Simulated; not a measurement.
# CdSe: vibrations at Γ and dielectric response

Aim: the dielectric constants and Born charges of the known phase of CdSe (P6_3mc) with 4 atoms a cell, and its zone-centre vibrations.

The COD entry's cell or inner coordinates are ideal or old and differ from later refinements, so a difference from it is no clean test against experiment.

The runs shown are made with an electronic-structure code. Linear response, PAW datasets, plane waves. Computed at 0 K without zero-point motion; spin polarisation is off.

## (1) The structure to begin with

The cell was relaxed beforehand with PBEsol.

Space group P6_3mc (No. 186), hexagonal; a = 4.303 Å, c = 7.019 Å in the conventional setting, 28.14 Å³ an atom. Near Cd stand 4 Se at 2.63–2.64 Å; near Se stand 4 Cd at 2.63–2.64 Å.

The structure in full:

```cif
data_structure
_symmetry_space_group_name_H-M 'P6_3mc'
_symmetry_Int_Tables_number 186
_cell_length_a 4.3029
_cell_length_b 4.3029
_cell_length_c 7.0190
_cell_angle_alpha 90.000
_cell_angle_beta 90.000
_cell_angle_gamma 120.000
_cell_volume 112.55
loop_
_atom_site_label
_atom_site_type_symbol
_atom_site_symmetry_multiplicity
_atom_site_Wyckoff_symbol
_atom_site_fract_x
_atom_site_fract_y
_atom_site_fract_z
_atom_site_occupancy
Cd1 Cd 2 b 0.33333 0.66667 0.00460 1
Se1 Se 2 b 0.33333 0.66667 0.38040 1
```

## (2) Phonons at Γ with PBEsol

input.yaml

```yaml
crystal:
  lattice:
    - [4.3029324054, 0.0, 0.0]
    - [-2.1514662027, 3.7264487738, 0.0]
    - [0.0, 0.0, 7.0189897929]
  atoms:
    - { symbol: Cd, position: [0.3333333333, 0.6666666667, 0.0046040563] }
    - { symbol: Cd, position: [0.6666666667, 0.3333333333, 0.5046040563] }
    - { symbol: Se, position: [0.3333333333, 0.6666666667, 0.3803959437] }
    - { symbol: Se, position: [0.6666666667, 0.3333333333, 0.8803959437] }
kpoints:
  mp_grid: { grid: [6, 6, 4] }
hamiltonian:
  xc: pbesol
scf:
  occupations: { method: fixed }
phonons:
  method: dfpt
  dielectric: true
  qpoints: [[0, 0, 0]]
  rigid_motions: translations
```

Started as:

```sh
$ dft run input.yaml --threads 4 --pin off --max-ram 9216MiB --backend cpu --events-out ev --progress --plain --runs-dir out
```

Standard output:

```text
Warning: RAYON_NUM_THREADS=4 ignored (pool sized by the plan → 4); use --threads N
Engine: dft, x86_64-unknown-linux-gnu
Pseudopotentials: kind: paw
Pseudopotential: Cd, paw, valence charge 20, recommended cutoff 420 eV (normal), Cd.paw
Pseudopotential: Se, paw, valence charge 16, recommended cutoff 420 eV (normal), Se.paw
Functional definition: PBEsol
  exchange = pbesol_x
  correlation = pbesol_c
Crystal: 4 atoms, lattice volume = 112.547 Å³
Basis set: ecut = 420 eV, 2189 PW (Γ), exchange–correlation on 60×60×96 points (8 copies of the dense FFT grid, shifted against one another)
Bands: 44, of which v1, the nominal top of the filled ones, is band 36 counted from 1 (35 counted from 0)
Symmetry: 12 space group operations
k-points: 47 of 144 (irreducible under 2 space group operations, time reversal used)
Non-local potential: Cd, projectors of the file, l = 0: 3, l = 1: 2, l = 2: 2, l = 3: 1
Non-local potential: Se, projectors of the file, l = 0: 2, l = 1: 2, l = 2: 3, l = 3: 1
PAW form: soft (Blöchl's): semilocal exchange-correlation on the pseudo side does not see the compensation charge
PAW frozen core: Cd, regenerated for the run's functional, and the local potential with it (the file was generated under x = pbe(κ = 0.804, μ = 0.2195149727645171), c = pbe(β = 0.06672455060314922))
PAW frozen core: Se, regenerated for the run's functional, and the local potential with it (the file was generated under x = pbe(κ = 0.804, μ = 0.2195149727645171), c = pbe(β = 0.06672455060314922))
PAW one-centre angular grid: Cd, 590 points (default); XC on 64 Gauss nodes
PAW one-centre angular grid: Se, 590 points (default); XC on 64 Gauss nodes
Initial density: superposition of atomic densities (neutral atoms: chi_scale 0, normalization atom), corrected by the library's trained network
Initial wavefunctions: pseudopotential atomic-orbital guess
Functional: x = pbesol(κ = 0.804, μ = 0.12345679012345678), c = pbesol(β = 0.046)
SCF iter   1: F=—  HF=-27218.817811 eV  |F-HF|=—  |Δ(HF+E_count)|=         —  Δρ=4.18e-3  dr2=2.33e-2  ethr=1.77e-3  ⟨swp⟩=5.0  Hψ=6306  notcnv=0  defer=276
preconditioner: auto → Resta (q_TF=auto, 2.533 Å⁻¹)  ε∞=4.1  [insulator: Δε(μ)=0.497 eV  Ē_g=12.010 eV  n_scr=34 (ndim 8)  ℏωp=21.0 eV  f_vac=0.200  ε∞_Penn≈4.1]
SCF iter   2: F=—  HF=-27218.811927 eV  |F-HF|=—  |Δ(HF+E_count)|=   5.88e-3  Δρ=1.58e-3  dr2=4.28e-3  ethr=3.24e-5  ⟨swp⟩=2.3  Hψ=3509  notcnv=0  defer=281
SCF iter   3: F=—  HF=-27218.811174 eV  |F-HF|=—  |Δ(HF+E_count)|=   7.53e-4  Δρ=5.39e-4  dr2=4.96e-4  ethr=5.94e-6  ⟨swp⟩=2.0  Hψ=2597  notcnv=0  defer=281
SCF iter   4: F=—  HF=-27218.811300 eV  |F-HF|=—  |Δ(HF+E_count)|=   1.26e-4  Δρ=1.79e-4  dr2=5.07e-5  ethr=6.89e-7  ⟨swp⟩=2.0  Hψ=2866  notcnv=0  defer=281
SCF iter   5: F=—  HF=-27218.811376 eV  |F-HF|=—  |Δ(HF+E_count)|=   7.62e-5  Δρ=7.55e-5  dr2=7.45e-6  ethr=7.04e-8  ⟨swp⟩=2.1  Hψ=2821  notcnv=0  defer=146
SCF iter   6: F=—  HF=-27218.811381 eV  |F-HF|=—  |Δ(HF+E_count)|=   4.46e-6  Δρ=2.63e-5  dr2=7.90e-7  ethr=1.04e-8  ⟨swp⟩=2.0  Hψ=3373  notcnv=0  defer=143
SCF iter   7: F=—  HF=-27218.811387 eV  |F-HF|=—  |Δ(HF+E_count)|=   6.24e-6  Δρ=5.00e-6  dr2=4.61e-8  ethr=1.10e-9  ⟨swp⟩=2.0  Hψ=2771  notcnv=0  defer=143
SCF iter   8: F=—  HF=-27218.811387 eV  |F-HF|=—  |Δ(HF+E_count)|=   1.41e-7  Δρ=1.14e-6  dr2=2.55e-9  ethr=6.40e-11  ⟨swp⟩=2.0  Hψ=2763  notcnv=0  defer=143
SCF iter   9: F=-27218.811387 eV  HF=-27218.811387 eV  |F-HF|=6.18e-11  |Δ(HF+E_count)|=   5.25e-9  Δρ=2.75e-7  dr2=9.35e-11  ethr=1.00e-12  ⟨swp⟩=10.5  Hψ=13309  notcnv=0
SCF 1 converged in 9 iterations: F = -27218.811387 eV  dr2 = 9.35e-11
DFPT response loops at Γ: preconditioner auto → none (the input reference at scf.mixing.eps_inf says where Resta's filter doesn't serve); β = 0.50; Broyden in place of MSR1
── the response to a field inside a basis, on 14×14×8 k-points: an SCF that follows is theirs, and a resumed run solves both again ──
Bands: 37, of which v1, the nominal top of the filled ones, is band 36 counted from 1 (35 counted from 0)
k-points: 224
Initial density: handed on by an earlier stage of this run
Initial wavefunctions: pseudopotential atomic-orbital guess (no wavefunctions were taken with the density)
Eigensolver: Dense (224 Hₖ)
SCF iter   1: F=—  HF=-27218.777425 eV  |F-HF|=—  |Δ(HF+E_count)|=         —  Δρ=2.06e-4  dr2=3.12e-5  ethr=1.00e-1
preconditioner: auto → Resta (q_TF=auto, 2.533 Å⁻¹)  ε∞=6.1  [insulator: Δε(μ)=0.591 eV  Ē_g=9.316 eV  n_scr=34 (ndim 8)  ℏωp=21.0 eV  f_vac=0.193  ε∞_Penn≈6.1]
SCF iter   2: F=—  HF=-27218.777429 eV  |F-HF|=—  |Δ(HF+E_count)|=   3.56e-6  Δρ=1.13e-4  dr2=9.47e-6  ethr=4.34e-8
SCF iter   3: F=—  HF=-27218.777433 eV  |F-HF|=—  |Δ(HF+E_count)|=   3.63e-6  Δρ=2.78e-5  dr2=1.25e-6  ethr=1.32e-8
SCF iter   4: F=—  HF=-27218.777433 eV  |F-HF|=—  |Δ(HF+E_count)|=   4.65e-7  Δρ=1.11e-5  dr2=2.16e-7  ethr=1.74e-9
SCF iter   5: F=-27218.777433 eV  HF=-27218.777433 eV  |F-HF|=1.68e-8  |Δ(HF+E_count)|=   2.55e-7  Δρ=4.02e-6  dr2=1.62e-8  ethr=3.00e-10
SCF 1 converged in 5 iterations: F = -27218.777433 eV  dr2 = 1.62e-8
DFPT response loops at Γ: mixed as the last ones told, above
WARN: field response: inside a basis, on 14×14×8 points, no mesh in reach settles it: take ε∞, Z* and everything formed from them with what they may err, as stated (eps_inf_uncertainty, zstar_uncertainty_e), and compare with field_mesh: kpoints on a denser kpoints.mp_grid
WARN: field response: ε∞ stands inside a basis, on 14×14×8 points; the force constants stand on the 6×6×4 k-mesh, whose period is 7.77 times the interband length at k = (0.0000, 0.0000, 0.0000), direct gap 0.538 eV, under 14: take them and everything formed from them as unconverged, and compare with a denser kpoints.mp_grid
SCF converged after 9 iterations
Free energy (F): -27218.811387 eV
Harris-Foulkes:  -27218.811387 eV  (|F-HF|=6.18e-11)
Internal energy: -27218.811387 eV  (E = F + TS)
E sigma→0 (E₀):  -27218.811387 eV
Fermi energy:    7.344898 eV
--- Per-component energies (eV) ---
  E_band       = -1789.549531
  E_kinetic    = 1247.127961
  E_local      = -12783.653999  (includes V_loc(G=0)·N_el)
  E_nonlocal   = -1112.104906
  E_hartree    = 6070.311255
  E_xc         = -557.085255
  E_vxc        = -637.628246  (∫ρ·V_xc dr)
  E_paw        = -11763.686055  (= ΣΔE_a)
  E_vpaw       = -643.911940  (= ΣTr[D̂ρ^β])
  E_aug_tail   = -0.001165  (compensation charges beyond the density's cutoff)
  E_ewald      = -8322.420042
  E_core_change = 2.700820  (= ΣΔE_core)
  E_smearing   = -0.000000  (= −TS)
  E_closure    = 0.000000  (closes the sum)
  Σ components = -27218.811387   (vs F -27218.811387, Δ=0.00e0)
--- Band table (eV; the first three rows and the last of 47) ---
  k-point 0: bands = ["-94.1636", "-94.1635", "-55.2632", "-55.2632", "-55.2632", "-55.2631", "-55.2631", "-55.2629", "-39.3770", "-39.3769", "-39.3759", "-39.3759", "-39.3759", "-39.3759", "-39.3726", "-39.3726", "-39.3726", "-39.3726", "-5.2827", "-4.8966", "-0.5571", "-0.5501", "-0.5501", "-0.4815", "-0.4815", "-0.2139", "-0.2139", "-0.1500", "-0.1500", "0.1159", "2.9107", "6.5718", "6.5718", "7.2945", "7.3449", "7.3449", "7.8830", "9.4431", "13.1373", "13.1373", "13.4193", "14.3027", "14.3027", "14.9053"]
  k-point 1: bands = ["-94.1636", "-94.1635", "-55.2632", "-55.2632", "-55.2632", "-55.2632", "-55.2632", "-55.2630", "-39.3770", "-39.3769", "-39.3759", "-39.3759", "-39.3759", "-39.3759", "-39.3726", "-39.3726", "-39.3726", "-39.3726", "-5.2260", "-4.9524", "-0.5425", "-0.5425", "-0.5160", "-0.4940", "-0.4940", "-0.2026", "-0.2026", "-0.1573", "-0.1573", "-0.0793", "3.4414", "6.0709", "6.6765", "6.6765", "7.2221", "7.2221", "8.9703", "9.5374", "12.9772", "13.2264", "13.2264", "14.0162", "14.0162", "14.1935"]
  k-point 2: bands = ["-94.1636", "-94.1636", "-55.2632", "-55.2632", "-55.2632", "-55.2632", "-55.2631", "-55.2631", "-39.3769", "-39.3769", "-39.3759", "-39.3759", "-39.3759", "-39.3759", "-39.3726", "-39.3726", "-39.3726", "-39.3726", "-5.0889", "-5.0889", "-0.5206", "-0.5206", "-0.5206", "-0.5206", "-0.3627", "-0.3627", "-0.1779", "-0.1779", "-0.1779", "-0.1779", "4.6416", "4.6416", "6.9403", "6.9403", "6.9403", "6.9403", "9.6187", "9.6187", "13.0814", "13.0814", "13.5358", "13.5358", "13.5358", "13.5358"]
  k-point 46: bands = ["-94.1635", "-94.1635", "-55.2634", "-55.2634", "-55.2633", "-55.2632", "-55.2631", "-55.2630", "-39.3769", "-39.3769", "-39.3760", "-39.3760", "-39.3759", "-39.3759", "-39.3726", "-39.3726", "-39.3726", "-39.3725", "-4.8838", "-4.7953", "-0.4594", "-0.4397", "-0.3688", "-0.3442", "-0.2566", "-0.2305", "-0.1792", "-0.1605", "0.0568", "0.2349", "3.1754", "3.5850", "4.9523", "5.3835", "5.8994", "6.2697", "10.6647", "11.4861", "12.3095", "12.7126", "13.4461", "14.4544", "15.1920", "15.8713"]
--- Phonons (Γ-DFPT): 4 representative perturbations + reference, on 47 of 144 k-points (Σ response iterations 12) ---
  k mesh reduced under 2 symmetry operations, with k and −k counted as one. Each operation leaves every solved perturbation unchanged. A smaller set is not considered because the run solves the response to a homogeneous field
  ASR residual: 1.571e-4 → 0.000e0 eV/Å²; symmetrization residual: 2.791e-5 eV/Å²
  ASR residual per site (eV/Å²): 1.57e-4 1.57e-4 9.18e-5 9.18e-5
  Γ frequencies (cm⁻¹): 0.00 0.00 0.00 32.87 32.87 120.90 164.52 168.74 168.74 171.58 171.58 183.98
  ε∞ (high-frequency dielectric tensor):
        7.863817     0.000000     0.000000
       -0.000000     7.863817     0.000000
        0.000000    -0.000000     7.937460
  ε⁰ (static dielectric tensor: ions relaxed, cell fixed):
       10.939383    -0.000000     0.000000
       -0.000000    10.939383    -0.000000
        0.000000    -0.000000    11.537851
  ε⁰ − ε∞ (ionic part):
        3.075566    -0.000000     0.000000
       -0.000000     3.075566    -0.000000
        0.000000    -0.000000     3.600391
  softest optical mode at Γ: 32.87 cm⁻¹; the repairs (sum rule, projections) moved no ω² at Γ by more than (1.24 cm⁻¹)²
  Born effective charges Z* (e; rows j = field, columns β = displacement):
    site 0:
         2.15535   -0.00000    0.00000
        -0.00000    2.15535    0.00000
         0.00000    0.00000    2.27368
    site 1:
         2.15535    0.00000    0.00000
        -0.00000    2.15535   -0.00000
         0.00000   -0.00000    2.27368
    site 2:
        -2.15535    0.00000   -0.00000
         0.00000   -2.15535    0.00000
        -0.00000    0.00000   -2.27368
    site 3:
        -2.15535   -0.00000   -0.00000
        -0.00000   -2.15535   -0.00000
        -0.00000   -0.00000   -2.27368
  Z* charge neutrality: 1.643e-2 e pre-enforcement
  solved inside a basis spanned on kpoints, on 14×14×8 k-points transformed towards the longest dipole, which do not settle them: ε∞ is read to err by 1.0e-1, Z* by 1.1e-1 e (field_mesh: kpoints solves on kpoints); Z* is corrected for what the basis lacks
  optical modes at Γ without the LO–TO term, one row a degenerate level:
      ω (cm⁻¹)  modes    IR ((D/Å)²/amu)
         32.87      2             0.0000
        120.90      1             0.0000
        164.52      1             5.1425
        168.74      2             9.2423
        171.58      2             0.0000
        183.98      1             0.0000
  optical modes at Γ + LO–TO along q̂ = [1.0000, 0.0000, 0.0000]:
      ω (cm⁻¹)  modes    IR ((D/Å)²/amu)
         32.87      2             0.0000
        120.90      1             0.0000
        164.52      1             5.1425
        168.74      1             4.6211
        171.58      2             0.0000
        183.98      1             0.0000
        199.02      1             4.6211
  optical modes at Γ + LO–TO along q̂ = [0.0000, 1.0000, 0.0000]:
      ω (cm⁻¹)  modes    IR ((D/Å)²/amu)
         32.87      2             0.0000
        120.90      1             0.0000
        164.52      1             5.1425
        168.74      1             4.6211
        171.58      2             0.0000
        183.98      1             0.0000
        199.02      1             4.6211
  optical modes at Γ + LO–TO along q̂ = [0.0000, 0.0000, 1.0000]:
      ω (cm⁻¹)  modes    IR ((D/Å)²/amu)
         32.87      2             0.0000
        120.90      1             0.0000
        168.74      2             9.2423
        171.58      2             0.0000
        183.98      1             0.0000
        198.36      1             5.1425
--- Phonons (arbitrary-q DFPT): 1 explicit q-point ---
  q = [0, 0, 0] (of the zone-centre solve; hermiticity 4.09e-6, symmetrization 2.05e-6): -0.00 0.00 0.00 32.87 32.87 120.90 164.52 168.74 168.74 171.58 171.58 183.98
  sum rule: each row above includes the acoustic sum rule's correction from the zone centre's row sums; it moved no ω² by more than (0.62 cm⁻¹)²
```

Run time: 36 s. Hardware: 4 threads of AMD EPYC 9R45 (Zen 5), shared host; peak memory 2.5 GiB.

ε∞ along the axes: 7.86, 7.86, 7.94. Mean Born charges: Cd +2.19, Se -2.19 e.

The program warns that the k mesh is too coarse for part of the response (see the log: field response or force constants), so values formed from that part, frequencies included, are not converged.

The optical modes at Γ (transverse set):

```csv
frequency (cm⁻¹),modes,IR strength ((D/Å)²/amu),IR active
33,2,0.00,no
121,1,0.00,no
165,1,5.14,yes
169,2,9.24,yes
172,2,0.00,no
184,1,0.00,no
```

IR line (cm⁻¹) (relative intensity): 165 (56), 169 (100)

## (3) Field response with r2SCAN

This run takes the cell relaxed with r2SCAN (a = 4.341 Å, c = 7.077 Å).

input.yaml

```yaml
crystal:
  lattice:
    - [4.3407184391, 0.0, 0.0]
    - [-2.1703592196, 3.7591724389, 0.0]
    - [0.0, 0.0, 7.0766648648]
  atoms:
    - { symbol: Cd, position: [0.3333333333, 0.6666666667, 0.0045236757] }
    - { symbol: Cd, position: [0.6666666667, 0.3333333333, 0.5045236757] }
    - { symbol: Se, position: [0.3333333333, 0.6666666667, 0.3804763243] }
    - { symbol: Se, position: [0.6666666667, 0.3333333333, 0.8804763243] }
kpoints:
  mp_grid: { grid: [6, 6, 4] }
hamiltonian:
  xc: r2scan
scf:
  occupations: { method: fixed }
dielectric: {}
```

Started as:

```sh
$ dft run input.yaml --threads 4 --pin off --max-ram 9216MiB --backend cpu --events-out ev --progress --plain --runs-dir out
```

Standard output (excerpt; [...] marks lines left out):

```text
Warning: RAYON_NUM_THREADS=4 ignored (pool sized by the plan → 4); use --threads N
[...]
[... 1 set-up line as earlier in the session ...]
Pseudopotential: Cd, paw, valence charge 20, recommended cutoff 500 eV (meta_gga), Cd.paw
Pseudopotential: Se, paw, valence charge 16, recommended cutoff 500 eV (meta_gga), Se.paw
Functional definition: r2SCAN
[...]
Crystal: 4 atoms, lattice volume = 115.474 Å³
Basis set: ecut = 500 eV, 2875 PW (Γ), exchange–correlation on 128×128×216 points (64 copies of the dense FFT grid, shifted against one another)
Bands: 44, of which v1, the nominal top of the filled ones, is band 36 counted from 1 (35 counted from 0)
[... 1 set-up line as earlier in the session ...]
k-points: 47 of 144 (irreducible under 2 space group operations, time reversal used)
[...]
  ε∞ (high-frequency dielectric tensor):
        6.364573     0.000000    -0.000000
        0.000000     6.364573     0.000000
       -0.000000     0.000000     6.459701
  Born effective charges Z* (e; rows j = field, columns β = displacement):
    site 0:
         2.19768    0.00000   -0.00000
         0.00000    2.19768    0.00000
        -0.00000   -0.00000    2.29395
    site 1:
         2.19768    0.00000    0.00000
         0.00000    2.19768   -0.00000
        -0.00000    0.00000    2.29395
    site 2:
        -2.19768   -0.00000   -0.00000
        -0.00000   -2.19768   -0.00000
        -0.00000   -0.00000   -2.29395
    site 3:
        -2.19768   -0.00000   -0.00000
        -0.00000   -2.19768    0.00000
         0.00000    0.00000   -2.29395
  Z* charge neutrality: 6.346e-3 e pre-enforcement
  solved inside a basis spanned on kpoints, on 10×10×6 k-points transformed towards the longest dipole: ε∞ is read to err by 2.8e-2, Z* by 2.5e-2 e (field_mesh: kpoints solves on kpoints); Z* is corrected for what the basis lacks
```

Run time: 49 s. Hardware: 4 threads of AMD EPYC 9R45 (Zen 5), shared host; peak memory 2.1 GiB.

The clamped-ion dielectric constant is 6.36, 6.36, 6.46. Mean Born charges: Cd +2.23, Se -2.23 e.

## (4) Dielectric tensor and Born charges, PBE

Edit input.yaml of step 3 so:

```diff
@@ -13,3 +13,3 @@
 hamiltonian:
-  xc: r2scan
+  xc: pbe
 scf:
```

Started as:

```sh
$ dft run input.yaml --threads 4 --pin off --max-ram 9216MiB --backend cpu --events-out ev --progress --plain --runs-dir out
```

Standard output (excerpt; [...] marks lines left out):

```text
Warning: RAYON_NUM_THREADS=4 ignored (pool sized by the plan → 4); use --threads N
[...]
[... 3 set-up lines as earlier in the session ...]
Functional definition: PBE
[...]
Crystal: 4 atoms, lattice volume = 115.474 Å³
Basis set: ecut = 420 eV, 2273 PW (Γ), exchange–correlation on 60×60×96 points (8 copies of the dense FFT grid, shifted against one another)
Bands: 44, of which v1, the nominal top of the filled ones, is band 36 counted from 1 (35 counted from 0)
[... 1 set-up line as earlier in the session ...]
k-points: 47 of 144 (irreducible under 2 space group operations, time reversal used)
[...]
SCF iter   1: F=—  HF=-27449.567935 eV  |F-HF|=—  |Δ(HF+E_count)|=         —  Δρ=9.03e-4  dr2=1.96e-3  ethr=1.77e-3  ⟨swp⟩=5.0  Hψ=6302  notcnv=0  defer=280
[...]
WARN: field response: inside a basis, on 14×14×8 points, no mesh in reach settles it: take ε∞, Z* and everything formed from them with what they may err, as stated (eps_inf_uncertainty, zstar_uncertainty_e), and compare with field_mesh: kpoints on a denser kpoints.mp_grid
[...]
--- Dielectric response (ions clamped): 3 representative field directions + reference, inside a basis on a mesh of 1568 k-points (Σ response iterations 15) ---
  ε∞ (high-frequency dielectric tensor):
        7.566578    -0.000000    -0.000000
       -0.000000     7.566578     0.000000
       -0.000000     0.000000     7.642902
  Born effective charges Z* (e; rows j = field, columns β = displacement):
    site 0:
         2.19616    0.00000   -0.00000
         0.00000    2.19616    0.00000
        -0.00000   -0.00000    2.30685
    site 1:
         2.19616    0.00000    0.00000
         0.00000    2.19616   -0.00000
         0.00000   -0.00000    2.30685
    site 2:
        -2.19616   -0.00000    0.00000
        -0.00000   -2.19616   -0.00000
         0.00000    0.00000   -2.30685
    site 3:
        -2.19616   -0.00000    0.00000
        -0.00000   -2.19616   -0.00000
         0.00000    0.00000   -2.30685
  Z* charge neutrality: 4.851e-3 e pre-enforcement
  solved inside a basis spanned on kpoints, on 14×14×8 k-points transformed towards the longest dipole, which do not settle them: ε∞ is read to err by 8.6e-2, Z* by 8.6e-2 e (field_mesh: kpoints solves on kpoints); Z* is corrected for what the basis lacks
```

It took 30 s on 4 threads of AMD EPYC 9R45 (Zen 5), shared host; peak memory 2.5 GiB.

The clamped-ion dielectric constant is 7.57, 7.57, 7.64. Mean Born charges: Cd +2.23, Se -2.23 e.

The program warns that the k mesh is too coarse for part of the response (see the log: field response or force constants), so values formed from that part, frequencies included, are not converged.

## (5) Outcome

```
                                quantity                 value
           ε∞, PBEsol at the PBEsol cell      7.86, 7.86, 7.94
           ε∞, r2SCAN at the r2SCAN cell      6.36, 6.36, 6.46
              ε∞, PBE at the r2SCAN cell      7.57, 7.57, 7.64
Born charges (mean of the diagonal), PBE  Cd +2.23, Se -2.23 e
                           optical modes        33 to 184 cm⁻¹
        highest mode with the LO–TO term              199 cm⁻¹
              static dielectric constant      10.9, 10.9, 11.5
```

**Reading.** A mean ε∞ of 7.6 (PBE) means a refractive index near 2.76 below the gap. PBE screens more (7.59 for PBE, 6.40 for r2SCAN), in step with its smaller gap on the mesh (0.61 and 1.10 eV). The ions raise the dielectric constant from 7.9 to 11.1. No mode at Γ is imaginary; other wave vectors weren't computed.

The gaps are Kohn-Sham values of a semilocal functional, not quasiparticle or optical gaps. Such gaps usually fall short of the measured ones.
